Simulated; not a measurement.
Program: an electronic-structure code.

The input (input.yaml):

```yaml
crystal:
  lattice:
    - [5.475835, 0.0, 0.0]
    - [1.606542, 5.234863, 0.0]
    - [0.0, 0.0, 20.719677]
  atoms:
    - { symbol: Ti, position: [0.0, 0.0, 0.0482633] }
    - { symbol: Ti, position: [0.3865817, 0.3865817, 0.1011668] }
    - { symbol: O, position: [0.1663566, 0.1663566, 0.1126998] }
    - { symbol: O, position: [0.0820817, 0.6910817, 0.1011668] }
    - { symbol: O, position: [0.6068069, 0.6068069, 0.0896338] }
    - { symbol: O, position: [0.6910817, 0.0820817, 0.1011668] }
    - { symbol: Ti, position: [0.7731635, 0.7731635, 0.1540703] }
    - { symbol: Ti, position: [0.1597452, 0.1597452, 0.2069738] }
    - { symbol: O, position: [0.93952, 0.93952, 0.2185068] }
    - { symbol: O, position: [0.8552452, 0.4642452, 0.2069738] }
    - { symbol: O, position: [0.3799704, 0.3799704, 0.1954409] }
    - { symbol: O, position: [0.4642452, 0.8552452, 0.2069738] }
    - { symbol: Ti, position: [0.546327, 0.546327, 0.2598773] }
    - { symbol: Ti, position: [0.9329087, 0.9329087, 0.3127808] }
    - { symbol: O, position: [0.7126835, 0.7126835, 0.3243138] }
    - { symbol: O, position: [0.6284087, 0.2374087, 0.3127808] }
    - { symbol: O, position: [0.1531339, 0.1531339, 0.3012479] }
    - { symbol: O, position: [0.2374087, 0.6284087, 0.3127808] }
    - { symbol: O, position: [0.344912, 0.8232874, 0.5161187], spin: 1.0 }
    - { symbol: O, position: [0.1652718, 0.7068271, 0.5185319] }
magnetization:
  spin_polarized: true
basis:
  ecutwfc: 420.0
kpoints:
  mp_grid: { grid: [2, 2, 1] }
hamiltonian:
  xc: pbe
  pseudopotentials: { kind: paw, paw: { folder: soft_1 } }
scf:
  occupations: { method: fermi_dirac, width: 0.02 }
  lower_state_search: "off"
  max_iter: 89
md:
  timestep: 1
  n_steps: 25
  ensemble: nvt_langevin
  initial_velocities: zero
  seed: 979364
  initial_site_velocities:
    - { site: 18, velocity: [0.010287, 0.0, -0.028263] }
    - { site: 19, velocity: [0.010287, 0.0, -0.028263] }
  constraints: [{ sites: [0, 1, 2, 3, 4, 5] }]
  pressure: 1.0
```

Command:

```bash
$ dft run input.yaml --threads 2 --pin off --max-ram 5120MiB --backend cpu --events-out ev --progress --plain --runs-dir out
```

Task: Does this input run?

Result: The input was rejected before any iteration.

```
Error: 3 input errors — fix all and re-run
  1. invalid value for `md.temperature`: is required — the nvt_* ensembles, npt_langevin and the maxwell_boltzmann velocity draw need a target temperature in K
  2. invalid value for `md.pressure`: only applies to ensemble: npt_langevin — drop it or switch ensemble
  3. invalid value for `md.initial_site_velocities`: a typed velocity only applies to ensemble: nve — a thermostat acts on every atom and takes it away within about 1/md.friction (nvt_langevin, npt_langevin) or a few md.nose_hoover.tau (nvt_nose_hoover); run nve, or drop the list
```

Run time: the PBE dynamics run behind this (20 atoms in its input) lasted 0.05 s of wall time on 2 threads of AMD EPYC 7R43 (Zen 3). The host was shared with other jobs. The program was a development build.
